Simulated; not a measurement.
**MgO2: one atom moved over a plane**

Aim: for MgO2, map the energy of atom 2 (O) over a plane.

Computed with an electronic-structure code (DFT PBEsol, scalar-relativistic, plane waves, PAW, unless a step's input says otherwise).

### Step 1. Starting point

It takes space group R-3m (No. 166, trigonal). The conventional cell has a = 3.210 Å, b = 3.210 Å, c = 10.482 Å, α = 90.00°, β = 90.00°, γ = 120.00°. Around Mg (site symmetry -3m) lie 6 O at 2.11 Å. O (site symmetry 3m) is surrounded by 1 O at 1.49 Å and 3 Mg at 2.11 Å.

As a file:

```xyz
3
Lattice="1.6048 0.9265 3.4940 -1.6048 0.9265 3.4940 0.0000 -1.8530 3.4940" Properties=species:S:1:pos:R:3 pbc="T T T"
Mg    0.0000    0.0000    0.0000
O     0.0000    0.0000    4.4945
O     0.0000    0.0000    5.9874
```

It goes back to an entry of the Materials Project, which need not be the stable form.

No relaxation comes first: the listed cell is the starting point.

### Step 2. Zero of energy

The reference gives a free energy of -3033.6422 eV, pressure -4.83 GPa, largest force 0.304 eV/Å and gap on the mesh 2.23 eV. It was computed beforehand with the settings of the runs below.

### Step 3. Setting up one atom moved over a plane

Atom 2 (O) is moved by p along (1.000, 0.000, 0.000) and q along (0.000, 0.000, 1.000) (Å), all else fixed; its images in the other cells move with it. Points alike by symmetry are run once.

### Step 4. Point p = -0.450, q = -0.450

File input.yaml:

```yaml
crystal:
  lattice:
    - [1.604761016, 0.9265092046, 3.4939788749]
    - [-1.604761016, 0.9265092046, 3.4939788749]
    - [0.0, -1.8530184092, 3.4939788749]
  atoms:
    - { symbol: Mg, position: [0.0, 0.0, 0.0] }
    - { symbol: O, position: [0.2456472092, 0.5260627948, 0.385855002] }
    - { symbol: O, position: [0.571214, 0.571214, 0.571214] }
basis:
  ecutwfc: 420
kpoints:
  mp_grid: { grid: [12, 12, 12] }
hamiltonian:
  xc: pbesol
scf:
  occupations: { method: gaussian, width: 0.05 }
output:
  forces: true
  stress: true
  eigenvalues: true
```

On the command line:

```sh
$ dft run input.yaml --threads 1 --pin off --max-ram 2560MiB --backend cpu --events-out ev --progress --plain --runs-dir out
```

The program printed (excerpt; [...] marks lines left out):

```text
Warning: RAYON_NUM_THREADS=1 ignored (pool sized by the plan → 1); use --threads N
[...]
Pseudopotentials: kind: paw
Pseudopotential: Mg, paw, valence charge 10, recommended cutoff 420 eV (normal), Mg.paw
Pseudopotential: O, paw, valence charge 6, recommended cutoff 420 eV (normal), O.paw
Functional definition: PBEsol
[...]
Crystal: 3 atoms, lattice volume = 31.170 Å³
Basis set: ecut = 420 eV, 617 PW (Γ), exchange–correlation on 54×54×54 points (8 copies of the dense FFT grid, shifted against one another)
Bands: 15, of which v1, the nominal top of the filled ones, is band 11 counted from 1 (10 counted from 0)
Symmetry: 1 space group operations
Space group: P1 (ITA 1), of the structure as read, at distance tolerance 3.1e-5 Å
[...]
SCF converged after 8 iterations
Free energy (F): -3030.832977 eV
[...]
E sigma→0 (E₀):  -3030.832899 eV
Entropy (-TS):   -0.000158 eV (-0.053 meV/atom)
Fermi energy:    5.141507 eV
[...]
--- Forces (eV/Å), atoms counted from 1 ---
  atom   1  Mg    -7.43192354     5.34732667    -3.79676699
  atom   2  O      7.38054074    -5.76339456     5.75525446
  atom   3  O      0.05142351     0.41605403    -1.95833098
[...]
--- Stress (GPa, compression-positive) ---
       39.329194     -39.227755      12.633734
      -39.227724      31.574016     -18.039464
       12.633821     -18.039562      -6.006524
  P = ⅓ Tr σ = 21.6322 GPa (216.322 kbar)
--- Band table (eV; the first three rows and the last of 868) ---
  k-point 0: bands = ["-66.5827", "-33.6390", "-33.5333", "-33.4825", "-13.5875", "-9.6585", "0.1242", "3.0935", "3.2892", "4.2203", "4.3367", "6.7368", "10.6891", "17.5569", "20.2049"]
[...]
```

Run time: 29 s. Hardware: 1 thread of AMD EPYC 7R32 (Zen 2), shared host; peak memory 0.74 GiB.

### Step 5. p = -0.450, q = 0.000

Changes to input.yaml since step 4:

```diff
@@ -7,3 +7,3 @@
     - { symbol: Mg, position: [0.0, 0.0, 0.0] }
-    - { symbol: O, position: [0.2456472092, 0.5260627948, 0.385855002] }
+    - { symbol: O, position: [0.2885782072, 0.5689937928, 0.428786] }
     - { symbol: O, position: [0.571214, 0.571214, 0.571214] }
```

On the command line:

```sh
$ dft run input.yaml --threads 1 --pin off --max-ram 2560MiB --backend cpu --events-out ev --progress --plain --runs-dir out
```

The program printed (excerpt; [...] marks lines left out):

```text
[...]
SCF converged after 7 iterations
Free energy (F): -3033.060655 eV
[...]
E sigma→0 (E₀):  -3033.060655 eV
Fermi energy:    6.850687 eV
[...]
--- Forces (eV/Å), atoms counted from 1 ---
  atom   1  Mg    -2.03453907     1.49740072    -1.45084041
  atom   2  O      2.97865170    -1.62254357     2.71168015
  atom   3  O     -0.94410211     0.12512814    -1.26085187
[...]
--- Stress (GPa, compression-positive) ---
        3.425854      -8.976445       4.899751
       -8.976445       2.440664      -7.886839
        4.899753      -7.886840     -11.159057
  P = ⅓ Tr σ = -1.7642 GPa (-17.642 kbar)
--- Band table (eV; the first three rows and the last of 868) ---
  k-point 0: bands = ["-66.8854", "-33.8499", "-33.8355", "-33.8131", "-14.5261", "-8.5726", "-1.2751", "2.9457", "3.3566", "5.0988", "5.2424", "10.2045", "10.6671", "17.4393", "19.9200"]
[...]
```

It took 30 s on 1 thread of AMD EPYC 7R32 (Zen 2), shared host; peak memory 0.71 GiB.

### Step 6. p = -0.450, q = 0.450

Changes to input.yaml since step 5:

```diff
@@ -7,3 +7,3 @@
     - { symbol: Mg, position: [0.0, 0.0, 0.0] }
-    - { symbol: O, position: [0.2885782072, 0.5689937928, 0.428786] }
+    - { symbol: O, position: [0.3315092052, 0.6119247908, 0.471716998] }
     - { symbol: O, position: [0.571214, 0.571214, 0.571214] }
```

On the command line:

```sh
$ dft run input.yaml --threads 1 --pin off --max-ram 2560MiB --backend cpu --events-out ev --progress --plain --runs-dir out
```

The program printed (excerpt; [...] marks lines left out):

```text
Warning: RAYON_NUM_THREADS=1 ignored (pool sized by the plan → 1); use --threads N
[...]
Pseudopotentials: kind: paw
Pseudopotential: Mg, paw, valence charge 10, recommended cutoff 420 eV (normal), Mg.paw
Pseudopotential: O, paw, valence charge 6, recommended cutoff 420 eV (normal), O.paw
Functional definition: PBEsol
[...]
Crystal: 3 atoms, lattice volume = 31.170 Å³
[...]
  atom   3  O      8.26703194     0.37584966    20.93807670
[...]
--- Stress (GPa, compression-positive) ---
       11.201470       2.294872      43.432605
        2.294874      -8.288496      -0.625217
       43.432605      -0.625221      98.140351
  P = ⅓ Tr σ = 33.6844 GPa (336.844 kbar)
--- Band table (eV; the first three rows and the last of 868) ---
  k-point 0: bands = ["-67.1449", "-34.1112", "-34.0814", "-34.0606", "-20.4009", "-5.9772", "-2.4764", "0.3662", "0.4116", "7.5022", "8.0251", "10.6881", "17.3873", "17.8920", "20.1109"]
[...]
```

Run time: 25 s. Hardware: 1 thread of AMD EPYC 7R32 (Zen 2), shared host; peak memory 0.74 GiB.

### Step 7. At p = 0.000, q = -0.450

Changes to input.yaml since step 6:

```diff
@@ -7,3 +7,3 @@
     - { symbol: Mg, position: [0.0, 0.0, 0.0] }
-    - { symbol: O, position: [0.3315092052, 0.6119247908, 0.471716998] }
+    - { symbol: O, position: [0.385855002, 0.385855002, 0.385855002] }
     - { symbol: O, position: [0.571214, 0.571214, 0.571214] }
@@ -21 +21,5 @@
   eigenvalues: true
+  write_density: true
+  write_potential: true
+  elf: true
+  volumetric_format: npy
```

On the command line:

```sh
$ dft run input.yaml --threads 1 --pin off --max-ram 2560MiB --backend cpu --events-out ev --progress --plain --runs-dir out
```

The program printed:

```text
[... 33 lines left out ...]
SCF 1 converged in 7 iterations: F = -3032.226183 eV  dr2 = 3.15e-9
SCF converged after 7 iterations
Free energy (F): -3032.226183 eV
Harris-Foulkes:  -3032.226183 eV  (|F-HF|=6.56e-9)
Internal energy: -3032.225945 eV  (E = F + TS)
E sigma→0 (E₀):  -3032.226064 eV
Entropy (-TS):   -0.000238 eV (-0.079 meV/atom)
Fermi energy:    5.242108 eV
--- Per-component energies (eV) ---
  E_band       = -353.249562
  E_kinetic    = 422.731473
  E_local      = -2185.503969  (includes V_loc(G=0)·N_el)
  E_nonlocal   = 193.030358
  E_hartree    = 767.154413
  E_xc         = -174.118195
  E_vxc        = -223.800139  (∫ρ·V_xc dr)
  E_paw        = -583.266929  (= ΣΔE_a)
  E_vpaw       = -94.020857  (= ΣTr[D̂ρ^β])
  E_aug_tail   = 0.004620  (compensation charges beyond the density's cutoff)
  E_ewald      = -1472.387154
  E_core_change = 0.129438  (= ΣΔE_core)
  E_smearing   = -0.000238  (= −TS)
  E_closure    = 0.000000  (closes the sum)
  Σ components = -3032.226183   (vs F -3032.226183, Δ=0.00e0)
--- Forces (eV/Å), atoms counted from 1 ---
  atom   1  Mg     0.00000000     0.00000000    -1.06953016
  atom   2  O     -0.00000000     0.00000000     4.38602122
  atom   3  O      0.00000000    -0.00000000    -3.31645603
  max |Σ_I F_I| component: 3.50e-5 eV/Å
--- Stress (GPa, compression-positive) ---
       13.879962       0.000000      -0.000000
        0.000000      13.879962       0.000000
        0.000000       0.000000     -14.930364
  P = ⅓ Tr σ = 4.2765 GPa (42.765 kbar)
--- Band table (eV; the first three rows and the last of 189) ---
  k-point 0: bands = ["-66.5811", "-33.5704", "-33.5103", "-33.5103", "-13.5204", "-9.5571", "0.2428", "3.3077", "3.3077", "4.2701", "4.2701", "6.6019", "10.8763", "18.1562", "21.3670"]
  k-point 1: bands = ["-66.5810", "-33.5700", "-33.5136", "-33.5110", "-13.4646", "-9.5904", "0.2757", "3.1022", "3.2782", "4.1908", "4.2559", "6.6406", "11.1754", "18.2636", "20.6416"]
  k-point 2: bands = ["-66.5805", "-33.5691", "-33.5223", "-33.5128", "-13.3057", "-9.6857", "0.3555", "2.5473", "3.2042", "4.0869", "4.2145", "6.7109", "11.9227", "18.5055", "19.4533"]
  k-point 188: bands = ["-66.5811", "-33.5739", "-33.5105", "-33.5105", "-12.2202", "-11.5465", "2.2835", "2.5968", "2.5968", "5.0653", "5.1583", "5.1583", "12.1797", "16.0389", "20.4958"]
```

Wall time 8.4 s (1 thread of AMD EPYC 7R32 (Zen 2), shared host); peak memory 0.44 GiB.

The maps below are laid out on this run's own conventional cell (a, b, c = 3.210, 3.210, 10.482 Å).

Density in a lattice plane of the grid's cell (edges 3.21 and 10.48 Å, at 0.000 of the third edge), which holds Mg and O.

Values in e/Å³, 12 rows by 6 columns:
```
 0.13  0.10  0.20  0.32  0.20  0.10
 0.02  0.04  0.09  0.13  0.09  0.04
 0.06  0.08  0.25  0.46  0.25  0.08
 1.96  0.86  0.21  0.17  0.21  0.86
 4.31  1.75  0.21  0.06  0.21  1.75
 0.83  0.40  0.09  0.03  0.09  0.40
 6.65  2.62  0.26  0.08  0.26  2.62
 0.23  0.18  0.21  0.32  0.21  0.18
 0.03  0.06  0.20  0.36  0.20  0.06
 0.02  0.04  0.09  0.13  0.09  0.04
 0.14  0.12  0.25  0.40  0.25  0.12
31.39  4.20  0.21  0.27  0.21  4.20
```
Columns run along the first of these edges and rows up along the second, over one cell in 6 and 12 even steps from the bottom left corner. Atoms in the plane (fractional): Mg at (0.00, 0.00), O at (1.00, 0.61), O at (1.00, 0.43).

ELF in the same plane.

Ten even steps from ' ' (0.01) to '@' (0.82):
```
==--  ##%%##  --
    ..==++==..  
        ..      
    ::**##**::  
    ::##@@##::  
==--..........--
##@@%%      %%@@
--@@@@::  ::@@@@
##**==..  ..==**
**++::      ::++
==@@@@--  --@@@@
**@@@@::  ::@@@@
++++..      ..++
    ..==++==..  
    ::**##**::  
      ......    
    ..--==--..  
    --##%%##--  
==--  ------  --
::==  ..::..  ==
```
Columns run along the first of these edges and rows up along the second, over one cell in 8 and 20 even steps from the bottom left corner. Atoms in the plane (fractional): Mg at (0.00, 0.00), O at (1.00, 0.61), O at (1.00, 0.43).

Both are smooth fields of the valence electrons: close to the nuclei they are not physical.

Outside the cores ELF peaks at 0.89 in the shell around O, 0.6 Å from O; 0.89 on the O–Mg line, 0.7 Å from O; 0.89 beside O, off the lines to its neighbours, 0.6 Å from O.

### Step 8. At p = 0.000, q = 0.450

Changes to input.yaml since step 7:

```diff
@@ -7,3 +7,3 @@
     - { symbol: Mg, position: [0.0, 0.0, 0.0] }
-    - { symbol: O, position: [0.385855002, 0.385855002, 0.385855002] }
+    - { symbol: O, position: [0.471716998, 0.471716998, 0.471716998] }
     - { symbol: O, position: [0.571214, 0.571214, 0.571214] }
```

On the command line:

```sh
$ dft run input.yaml --threads 1 --pin off --max-ram 2560MiB --backend cpu --events-out ev --progress --plain --runs-dir out
```

The program printed:

```text
Warning: RAYON_NUM_THREADS=1 ignored (pool sized by the plan → 1); use --threads N
Engine: dft, x86_64-unknown-linux-gnu
Pseudopotentials: kind: paw
Pseudopotential: Mg, paw, valence charge 10, recommended cutoff 420 eV (normal), Mg.paw
Pseudopotential: O, paw, valence charge 6, recommended cutoff 420 eV (normal), O.paw
Functional definition: PBEsol
  exchange = pbesol_x
  correlation = pbesol_c
Crystal: 3 atoms, lattice volume = 31.170 Å³
Basis set: ecut = 420 eV, 617 PW (Γ), exchange–correlation on 54×54×54 points (8 copies of the dense FFT grid, shifted against one another)
Bands: 15, of which v1, the nominal top of the filled ones, is band 11 counted from 1 (10 counted from 0)
Symmetry: 6 space group operations
Space group: R3m (ITA 160), of the structure as read, at distance tolerance 3.1e-5 Å
k-points: 189 of 1728 (time reversal used)
Non-local potential: Mg, projectors of the file, l = 0: 3, l = 1: 2, l = 2: 1
Non-local potential: O, projectors of the file, l = 0: 2, l = 1: 2, l = 2: 1
PAW form: soft (Blöchl's): semilocal exchange-correlation on the pseudo side does not see the compensation charge
PAW frozen core: Mg, regenerated for the run's functional, and the local potential with it (the file was generated under x = pbe(κ = 0.804, μ = 0.2195149727645171), c = pbe(β = 0.06672455060314922))
PAW frozen core: O, regenerated for the run's functional, and the local potential with it (the file was generated under x = pbe(κ = 0.804, μ = 0.2195149727645171), c = pbe(β = 0.06672455060314922))
PAW one-centre angular grid: Mg, 110 points (default); XC on 64 Gauss nodes
PAW one-centre angular grid: O, 110 points (default); XC on 64 Gauss nodes
Initial density: superposition of atomic densities (neutral atoms: chi_scale 0, normalization atom), corrected by the library's trained network
Initial wavefunctions: pseudopotential atomic-orbital guess
Functional: x = pbesol(κ = 0.804, μ = 0.12345679012345678), c = pbesol(β = 0.046)
SCF iter   1: F=—  HF=-3027.597090 eV  |F-HF|=—  |Δ(HF+E_count)|=         —  Δρ=1.65e-2  dr2=5.33e-2  ethr=1.77e-3  ⟨swp⟩=5.5  Hψ=15585  notcnv=0
preconditioner: auto → none  [insulator: Δε(μ)=1.290 eV  Ē_g=14.837 eV  σ=0.050 eV  W_gap=1.00  n_scr=14 (ndim 8)  ℏωp=23.0 eV  f_vac=0.025  D(μ)=0.00/eV (n_scr^D=0)  ε∞_Penn≈3.4]
SCF iter   2: F=—  HF=-3027.591509 eV  |F-HF|=—  |Δ(HF+E_count)|=   5.58e-3  Δρ=1.02e-2  dr2=1.46e-2  ethr=2.42e-4  ⟨swp⟩=2.4  Hψ=5927  notcnv=0
SCF iter   3: F=—  HF=-3027.590491 eV  |F-HF|=—  |Δ(HF+E_count)|=   1.02e-3  Δρ=3.94e-3  dr2=2.58e-3  ethr=6.62e-5  ⟨swp⟩=2.0  Hψ=4550  notcnv=0
SCF iter   4: F=—  HF=-3027.591024 eV  |F-HF|=—  |Δ(HF+E_count)|=   5.33e-4  Δρ=1.86e-3  dr2=5.23e-4  ethr=1.17e-5  ⟨swp⟩=1.5  Hψ=3444  notcnv=0
SCF iter   5: F=—  HF=-3027.591140 eV  |F-HF|=—  |Δ(HF+E_count)|=   1.15e-4  Δρ=4.47e-4  dr2=3.85e-5  ethr=2.38e-6  ⟨swp⟩=2.2  Hψ=3934  notcnv=0
SCF iter   6: F=—  HF=-3027.591152 eV  |F-HF|=—  |Δ(HF+E_count)|=   1.28e-5  Δρ=6.00e-5  dr2=7.16e-7  ethr=1.75e-7  ⟨swp⟩=2.0  Hψ=3977  notcnv=0
SCF iter   7: F=-3027.591153 eV  HF=-3027.591153 eV  |F-HF|=2.03e-9  |Δ(HF+E_count)|=   9.21e-7  Δρ=8.18e-6  dr2=9.88e-9  ethr=4.55e-10  ⟨swp⟩=11.2  Hψ=22699  notcnv=0
SCF 1 converged in 7 iterations: F = -3027.591153 eV  dr2 = 9.88e-9
  Residual-converged pass: ⟨swp⟩=1.0  Hψ=3593  notcnv=0  max |occ|·‖R‖ = 7.1e-9 eV (tolerance 1.0e-8 eV)  dr2=9.88e-9  dr2_onsite=4.41e-9  max |Δocc| = 2.4e-76
SCF converged after 7 iterations
Free energy (F): -3027.591153 eV
Harris-Foulkes:  -3027.591153 eV  (|F-HF|=2.03e-9)
Internal energy: -3027.591153 eV  (E = F + TS)
E sigma→0 (E₀):  -3027.591153 eV
Fermi energy:    10.174116 eV
--- Per-component energies (eV) ---
  E_band       = -368.400645
  E_kinetic    = 443.951941
  E_local      = -2290.530893  (includes V_loc(G=0)·N_el)
  E_nonlocal   = 200.191046
  E_hartree    = 803.583508
  E_xc         = -174.765509
  E_vxc        = -224.705872  (∫ρ·V_xc dr)
  E_paw        = -591.368334  (= ΣΔE_a)
  E_vpaw       = -104.479144  (= ΣTr[D̂ρ^β])
  E_aug_tail   = 0.005303  (compensation charges beyond the density's cutoff)
  E_ewald      = -1418.787655
  E_core_change = 0.129438  (= ΣΔE_core)
  E_smearing   = -0.000000  (= −TS)
  E_closure    = 0.000000  (closes the sum)
  Σ components = -3027.591153   (vs F -3027.591153, Δ=0.00e0)
--- Forces (eV/Å), atoms counted from 1 ---
  atom   1  Mg     0.00000000     0.00000000     1.52735546
  atom   2  O      0.00000000    -0.00000000   -42.25209444
  atom   3  O      0.00000000     0.00000000    40.72479490
  max |Σ_I F_I| component: 5.59e-5 eV/Å
--- Stress (GPa, compression-positive) ---
       -8.391537       0.000000       0.000000
        0.000000      -8.391537       0.000000
        0.000000       0.000000     215.009073
  P = ⅓ Tr σ = 66.0753 GPa (660.753 kbar)
--- Band table (eV; the first three rows and the last of 189) ---
  k-point 0: bands = ["-66.8180", "-33.7980", "-33.7378", "-33.7378", "-22.7986", "-5.3742", "-2.6550", "-0.8412", "-0.8412", "9.0058", "9.0058", "10.8996", "16.1095", "17.8315", "20.5861"]
  k-point 1: bands = ["-66.8178", "-33.7978", "-33.7398", "-33.7382", "-22.7903", "-5.3834", "-2.6221", "-0.8866", "-0.8609", "8.8953", "8.9661", "11.0203", "16.1371", "17.9792", "19.8215"]
  k-point 2: bands = ["-66.8175", "-33.7971", "-33.7454", "-33.7394", "-22.7672", "-5.4059", "-2.5421", "-0.9984", "-0.9111", "8.6192", "8.8616", "11.3453", "16.3129", "17.7458", "19.0967"]
  k-point 188: bands = ["-66.8179", "-33.8033", "-33.7379", "-33.7379", "-22.7539", "-6.6415", "-0.9675", "-0.9675", "-0.5392", "9.5587", "9.5587", "11.1116", "11.4274", "20.0681", "20.0681"]
```

Wall time 9.3 s (1 thread of AMD EPYC 7R32 (Zen 2), shared host); peak memory 0.44 GiB.

Axes a, b and c in the maps are those of this run's conventional cell (a, b, c = 3.210, 3.210, 10.482 Å).

Density in a lattice plane of the grid's cell (edges 3.21 and 10.48 Å, at 0.000 of the third edge), which holds Mg and O.

Ten even steps from '0' (0.02 e/Å³) to '9' (31.41 e/Å³):
```
10000000
00000000
00000000
00000000
00000000
00000000
00000000
00000000
11000001
11000001
21000001
11000001
00000000
00000000
00000000
00000000
00000000
00000000
10000000
92000002
```
Columns run along the first of these edges and rows up along the second, over one cell in 8 and 20 even steps from the bottom left corner. Atoms in the plane (fractional): Mg at (0.00, 0.00), O at (1.00, 0.53), O at (1.00, 0.43).

ELF in the same plane.

Ten even steps from ' ' (0.00) to '@' (0.86):
```
==--  ..::..  --
    --##%%##--  
    ::++**++::  
      ..::..    
    --%%%%%%--  
    ::::::::::  
                
**##**..  ..**##
++@@@@==  ==@@@@
++##==      ==##
==##**..  ..**##
**@@@@--  --@@@@
++**==      ==**
                
    ::**##**::  
    --##%%##--  
      ......    
    ::**##**::  
==::  ##%%##  ::
::==  ......  ==
```
Columns run along the first of these edges and rows up along the second, over one cell in 8 and 20 even steps from the bottom left corner. Atoms in the plane (fractional): Mg at (0.00, 0.00), O at (1.00, 0.53), O at (1.00, 0.43).

Both are smooth fields of the valence electrons: close to the nuclei they are not physical.

The highest ELF values outside the cores: 0.89 on the O–Mg line, 0.7 Å from O; 0.89 beside O, off the lines to its neighbours, 0.6 Å from O; 0.80 on the O–O line, 0.5 Å from O.

[end of part 1 of 2]
